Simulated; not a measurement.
**C2H3AlCl2O: one molecule under many settings**

How do the results and run time of C2H3AlCl2O respond when the settings are drawn wide?

The runs use an electronic-structure code, Gaussian basis; the settings change from run to run.

**1. The relaxed structure**

The geometry comes from an earlier relaxation with PBE0-D4 in a triple-zeta def2 set; it is a stationary point, not always the lowest conformer.

SMILES `ClC1[CH2][Al]([Cl])[O]1`, 9 atoms, charge 0, spin multiplicity 1.

Atoms are counted from 1 here; the program's logs count them from 0.

Bond lengths: Cl1–C2 1.807 Å, C2–C3 1.543 Å, C2–O6 1.404 Å, C2–H7 1.091 Å, C3–Al4 1.935 Å, C3–H8 1.086 Å, C3–H9 1.092 Å, Al4–Cl5 2.071 Å, Al4–O6 1.726 Å. Angles: Cl1–C2–C3 110.5°, Cl1–C2–O6 110.0°, Cl1–C2–H7 104.9°, C3–C2–O6 106.9°, C3–C2–H7 114.4°, O6–C2–H7 110.2°, C2–C3–Al4 80.2°, C2–C3–H8 114.6°, C2–C3–H9 111.8°, Al4–C3–H8 122.2°, Al4–C3–H9 115.4°, H8–C3–H9 109.5°, C3–Al4–Cl5 148.5°, C3–Al4–O6 80.4°, Cl5–Al4–O6 130.9°, C2–O6–Al4 91.9°.

As a file:

```
atom    x (Å)    y (Å)    z (Å)
 Cl1   0.2904  -0.5393   2.3188
  C2  -0.5346  -0.3399   0.7234
  C3   0.4218  -0.7100  -0.4297
 Al4   0.2265   1.1861  -0.7605
 Cl5   0.7027   2.8342  -1.9203
  O6  -0.8989   1.0026   0.5354
  H7  -1.4248  -0.9665   0.7885
  H8   1.3634  -1.1487  -0.1129
  H9  -0.0580  -1.3648  -1.1597
```

**2. B97M-V/def2-TZVPP**

Options: relativity set to none.

File in.yaml:

```yaml
crystal:
  periodic: [false, false, false]
  atoms:
    - {symbol: Cl, position_ang: [0.290381, -0.539324, 2.318773]}
    - {symbol: C, position_ang: [-0.534586, -0.339933, 0.723355]}
    - {symbol: C, position_ang: [0.421763, -0.709952, -0.429703]}
    - {symbol: Al, position_ang: [0.226535, 1.186142, -0.760533]}
    - {symbol: Cl, position_ang: [0.702672, 2.834183, -1.920346]}
    - {symbol: O, position_ang: [-0.898874, 1.002631, 0.535376]}
    - {symbol: H, position_ang: [-1.424810, -0.966523, 0.788498]}
    - {symbol: H, position_ang: [1.363372, -1.148705, -0.112872]}
    - {symbol: H, position_ang: [-0.057953, -1.364817, -1.159748]}
basis:
  gaussian: {orbitals: def2-TZVPP}
hamiltonian: {xc: {name: B97M-V}, pseudopotentials: {relativity: none}}
```

Started as:

```console
$ dft run in.yaml --threads 4 --pin off --events-out ev --progress --plain --max-ram 10444MiB
```

Log:

```text
Functional definition: B97M-V
  name "B97M-V"
  cite "Mardirossian & Head-Gordon, J. Chem. Phys. 142, 074111 (2015) doi:10.1063/1.4907719"
  cite "Becke, J. Chem. Phys. 107, 8554 (1997) doi:10.1063/1.475007"
  cite "Vydrov & Van Voorhis, J. Chem. Phys. 133, 244103 (2010) doi:10.1063/1.3521275"
  # Of w^i u^j: cxij and so on, Table III.
  parameter cx00 = 1.000
  parameter cx01 = 1.308
  parameter cx02 = 1.901
  parameter cx10 = 0.416
  parameter cx11 = 3.070
  parameter css00 = 1.000
  parameter css02 = -1.855
  parameter css10 = -5.668
  parameter css32 = -20.497
  parameter css42 = -20.364
  parameter cos00 = 1.000
  parameter cos01 = 1.573
  parameter cos03 = -6.298
  parameter cos10 = 2.535
  parameter cos32 = -6.427
  parameter b = 6.0
  parameter c = 0.01
  gx(w, u) = cx00 + cx01*u + cx02*u^2 + (cx10 + cx11*u)*w
  gss(w, u) = css00 + css02*u^2 + css10*w + (css32*w^3 + css42*w^4)*u^2
  gos(w, u) = cos00 + cos01*u + cos03*u^3 + cos10*w + cos32*w^3*u^2
  exchange = spin_sum(e_x_unif_s*gx(b97_w, b97_u_x))
  correlation = spin_sum(e_c_pw_mod_same_spin*gss(b97_w, b97_u_same))
      + integral(e_c_pw_mod_opposite_spin*gos(b97_w_opposite, b97_u_opposite)) + vv10(b, c)
1545 factors; their error is unknown
mean field evaluation 1: about -35797.4181 eV, gradient 7.3e1 eV
mean field evaluation 2: about -35746.4489 eV, gradient 1.6e2 eV
mean field evaluation 4: about -35808.5873 eV, gradient 1.6e1 eV
mean field evaluation 8: about -35809.1033 eV, gradient 7.2e-2 eV
mean field evaluation 16: about -35809.0682 eV, gradient 3.2e-4 eV
mean field -35809.06819577 eV, -1315.9589839363 hartree, gradient 2.1e-5 eV, S^2 0.000000; 0 other end points of the search recorded, 0 dependent functions left out
reference -35809.06825732 eV, -1315.9589861983 hartree; 35, 35 occupied and 226, 226 virtual orbitals, 1545 factors
Total energy: -35809.06825732 eV, -1315.9589861983 hartree
```

Run time: 4.6 s. Hardware: 4 threads of Intel Xeon 6975P-C, shared host; peak memory 0.5 GiB.

**3. wB97M-V/cc-pVTZ**

Options: charge -1, multiplicity 2, a point charge of 0.50 e beside it.

Edit in.yaml of step 2 so:

```diff
@@ -13,3 +13,5 @@
 basis:
-  gaussian: {orbitals: def2-TZVPP}
-hamiltonian: {xc: {name: B97M-V}, pseudopotentials: {relativity: none}}
+  gaussian: {orbitals: cc-pVTZ, point_charges: [{charge: 0.50, position_ang: [5.872, -0.814, -0.502]}]}
+total_charge: -1
+magnetization: {spin_polarized: true, initial_magnetization: 1}
+hamiltonian: {xc: {name: wB97M-V}}
```

Same command.

Log, shortened:

```text
Functional definition: wB97M-V
  name "wB97M-V"
  cite "Mardirossian & Head-Gordon, J. Chem. Phys. 144, 214110 (2016) doi:10.1063/1.4952647"
  cite "Becke, J. Chem. Phys. 107, 8554 (1997) doi:10.1063/1.475007"
  cite "Vydrov & Van Voorhis, J. Chem. Phys. 133, 244103 (2010) doi:10.1063/1.3521275"
  # Of w^i u^j: cxij and so on, Table III.
[...]
  gx(w, u) = 1 - cx + cx01*u + cx10*w
  gss(w, u) = css00 + css04*u^4 + css10*w + css20*w^2 + css43*w^4*u^3
  gos(w, u) = cos00 + cos10*w + (cos20 + cos21*u)*w^2 + (cos60 + cos61*u)*w^6
[...]
      + integral(e_c_pw_mod_opposite_spin*gos(b97_w_opposite, b97_u_opposite)) + vv10(b, c)
1500 factors; their error is unknown
310 factors; integrals over basis functions are off by at most 3.1e-5 eV
[...]
mean field -35815.32045996 eV, -1316.1887504074 hartree, gradient 2.1e-5 eV, S^2 0.751963; 4 other end points of the search recorded, 0 dependent functions left out
reference -35815.32050849 eV, -1316.1887521910 hartree; 36, 35 occupied and 198, 199 virtual orbitals, 1500 factors
Total energy: -35815.32050849 eV, -1316.1887521910 hartree
```

Run time: 30 s. Hardware: 4 threads of Intel Xeon 6975P-C, shared host; peak memory 1.8 GiB.

⟨S²⟩ 0.752.

**4. r2SCANh/cc-pVTZ-DK**

This run has multiplicity 3, D3(BJ) dispersion.

Edit in.yaml of step 3 so:

```diff
@@ -13,5 +13,4 @@
 basis:
-  gaussian: {orbitals: cc-pVTZ, point_charges: [{charge: 0.50, position_ang: [5.872, -0.814, -0.502]}]}
-total_charge: -1
-magnetization: {spin_polarized: true, initial_magnetization: 1}
-hamiltonian: {xc: {name: wB97M-V}}
+  gaussian: {orbitals: cc-pVTZ-DK}
+magnetization: {spin_polarized: true, initial_magnetization: 2}
+hamiltonian: {xc: {name: r2SCANh}, dispersion: d3bj}
```

Launched as before.

Log, shortened:

```text
Warning: the engine holds no damping parameters fitted to this dispersion correction and functional, so the run takes those fitted to r2scanh beside the three-body term, which d3bj leaves out (hamiltonian.dispersion, under Limitations)
Functional definition: r2SCANh
  name "r2SCANh"
  cite "Bursch, Neugebauer, Ehlert & Grimme, J. Chem. Phys. 156, 134105 (2022) doi:10.1063/5.0086040"
  cite "Furness, Kaplan, Ning, Perdew & Sun, J. Phys. Chem. Lett. 11, 8208 (2020) doi:10.1021/acs.jpclett.0c02405"
  cite "Furness, Kaplan, Ning, Perdew & Sun, J. Phys. Chem. Lett. 11, 9248 (2020) doi:10.1021/acs.jpclett.0c03077"
  parent r2scan
[...]
1503 factors; their error is unknown
[...]
mean field -35898.84618579 eV, -1319.2582642157 hartree, gradient 6.9e-6 eV, S^2 2.008877; 8 other end points of the search recorded, 0 dependent functions left out
reference -35898.84620032 eV, -1319.2582647498 hartree; 36, 34 occupied and 198, 200 virtual orbitals, 1503 factors
Total energy: -35898.91959635 eV, -1319.2609620040 hartree
Relativity: scalar
```

It took 30 s on 4 threads of Intel Xeon 6975P-C, shared host; peak memory 1.5 GiB.

⟨S²⟩ 2.009.

**5. rPW86-PBE/cc-pVDZ**

Options: coordinates scaled by 0.96, D3(BJ) dispersion.

File in.yaml:

```yaml
crystal:
  periodic: [false, false, false]
  atoms:
    - {symbol: Cl, position_ang: [0.278766, -0.517751, 2.226022]}
    - {symbol: C, position_ang: [-0.513202, -0.326336, 0.694421]}
    - {symbol: C, position_ang: [0.404893, -0.681554, -0.412515]}
    - {symbol: Al, position_ang: [0.217473, 1.138697, -0.730112]}
    - {symbol: Cl, position_ang: [0.674565, 2.720816, -1.843532]}
    - {symbol: O, position_ang: [-0.862919, 0.962526, 0.513961]}
    - {symbol: H, position_ang: [-1.367818, -0.927862, 0.756958]}
    - {symbol: H, position_ang: [1.308837, -1.102757, -0.108357]}
    - {symbol: H, position_ang: [-0.055635, -1.310225, -1.113358]}
basis:
  gaussian: {orbitals: cc-pVDZ}
hamiltonian: {xc: {name: rPW86-PBE}, dispersion: d3bj}
output: {forces: true}
```

Same command.

Log, shortened:

```text
Functional definition: rPW86-PBE
  name "rPW86-PBE"
  cite "Murray, Lee & Langreth, J. Chem. Theory Comput. 5, 2754 (2009) doi:10.1021/ct900365q"
  cite "Perdew, Burke & Ernzerhof, Phys. Rev. Lett. 77, 3865 (1996) doi:10.1103/PhysRevLett.77.3865"
  parent pbe
[...]
1450 factors; their error is unknown
[...]
mean field -35850.06625135 eV, -1317.4656346896 hartree, gradient 6.5e-5 eV, S^2 0.000000; 0 other end points of the search recorded, 0 dependent functions left out
[...]
reference -35850.06635854 eV, -1317.4656386286 hartree; 35, 35 occupied and 76, 76 virtual orbitals, 1450 factors
Total energy: -35850.31983741 eV, -1317.4749538053 hartree
Atom 0 at     0.278766    -0.517751     2.226022 Å, force     1.236163    -0.412346     2.638327 eV/Å
Atom 1 at    -0.513202    -0.326336     0.694421 Å, force     0.114366    -1.261660     0.254618 eV/Å
Atom 2 at     0.404893    -0.681554    -0.412515 Å, force     0.563769    -0.269656    -0.703181 eV/Å
Atom 3 at     0.217473     1.138697    -0.730112 Å, force     1.661191     0.229601    -1.732927 eV/Å
Atom 4 at     0.674565     2.720816    -1.843532 Å, force     0.628040     2.252359    -1.569890 eV/Å
Atom 5 at    -0.862919     0.962526     0.513961 Å, force    -3.365256     3.116272     2.038178 eV/Å
Atom 6 at    -1.367818    -0.927862     0.756958 Å, force    -1.914355    -1.405993     0.066325 eV/Å
Atom 7 at     1.308837    -1.102757    -0.108357 Å, force     1.988921    -0.933090     0.557089 eV/Å
Atom 8 at    -0.055635    -1.310225    -1.113358 Å, force    -0.912841    -1.315485    -1.548540 eV/Å
Dipole moment:     0.055896    -0.170324    -0.460308 e Å
```

It took 1.6 s on 4 threads of Intel Xeon 6975P-C, shared host.

Largest force 5.019 eV/Å, dipole 2.37 D.

**6. r2SCAN50/aug-cc-pVTZ**

Options: coordinates scaled by 1.05, the search for lower states set to light.

File in.yaml:

```yaml
crystal:
  periodic: [false, false, false]
  atoms:
    - {symbol: Cl, position_ang: [0.304900, -0.566290, 2.434711]}
    - {symbol: C, position_ang: [-0.561315, -0.356930, 0.759522]}
    - {symbol: C, position_ang: [0.442851, -0.745449, -0.451188]}
    - {symbol: Al, position_ang: [0.237862, 1.245449, -0.798559]}
    - {symbol: Cl, position_ang: [0.737806, 2.975892, -2.016363]}
    - {symbol: O, position_ang: [-0.943817, 1.052763, 0.562145]}
    - {symbol: H, position_ang: [-1.496051, -1.014850, 0.827923]}
    - {symbol: H, position_ang: [1.431540, -1.206141, -0.118516]}
    - {symbol: H, position_ang: [-0.060851, -1.433058, -1.217736]}
basis:
  gaussian: {orbitals: aug-cc-pVTZ}
hamiltonian: {xc: {name: r2SCAN50}}
scf: {lower_state_search: light}
output: {forces: true}
```

The command is unchanged.

Log, shortened:

```text
Functional definition: r2SCAN50
  name "r2SCAN50"
  cite "Bursch, Neugebauer, Ehlert & Grimme, J. Chem. Phys. 156, 134105 (2022) doi:10.1063/5.0086040"
  cite "Furness, Kaplan, Ning, Perdew & Sun, J. Phys. Chem. Lett. 11, 8208 (2020) doi:10.1021/acs.jpclett.0c02405"
  cite "Furness, Kaplan, Ning, Perdew & Sun, J. Phys. Chem. Lett. 11, 9248 (2020) doi:10.1021/acs.jpclett.0c03077"
  parent r2scan
[...]
2069 factors; their error is unknown
[...]
mean field -35811.02564435 eV, -1316.0309188448 hartree, gradient 6.1e-5 eV, S^2 0.000000; 0 other end points of the search recorded, 0 dependent functions left out
[...]
reference -35811.02565930 eV, -1316.0309193942 hartree; 35, 35 occupied and 322, 322 virtual orbitals, 2069 factors
Total energy: -35811.02565930 eV, -1316.0309193942 hartree
Atom 0 at     0.304900    -0.566290     2.434711 Å, force    -0.828379     0.291297    -1.746503 eV/Å
Atom 1 at    -0.561315    -0.356930     0.759522 Å, force    -0.438158     0.693741    -0.469798 eV/Å
Atom 2 at     0.442851    -0.745449    -0.451188 Å, force    -0.432816     0.076174     0.547804 eV/Å
Atom 3 at     0.237862     1.245449    -0.798559 Å, force    -0.781871    -0.376326     0.889806 eV/Å
Atom 4 at     0.737806     2.975892    -2.016363 Å, force    -0.392982    -1.365833     0.965474 eV/Å
Atom 5 at    -0.943817     1.052763     0.562145 Å, force     2.147009    -2.591424    -1.033307 eV/Å
Atom 6 at    -1.496051    -1.014850     0.827923 Å, force     1.680572     1.256422    -0.021444 eV/Å
Atom 7 at     1.431540    -1.206141    -0.118516 Å, force    -1.723690     0.841171    -0.486028 eV/Å
Atom 8 at    -0.060851    -1.433058    -1.217736 Å, force     0.770315     1.174778     1.353996 eV/Å
Dipole moment:     0.081873    -0.253494    -0.598614 e Å
```

Wall time 9 s (4 threads of Intel Xeon 6975P-C, shared host); peak memory 1.9 GiB.

Largest force 3.520 eV/Å, dipole 3.15 D.

[end of part 1 of 2]
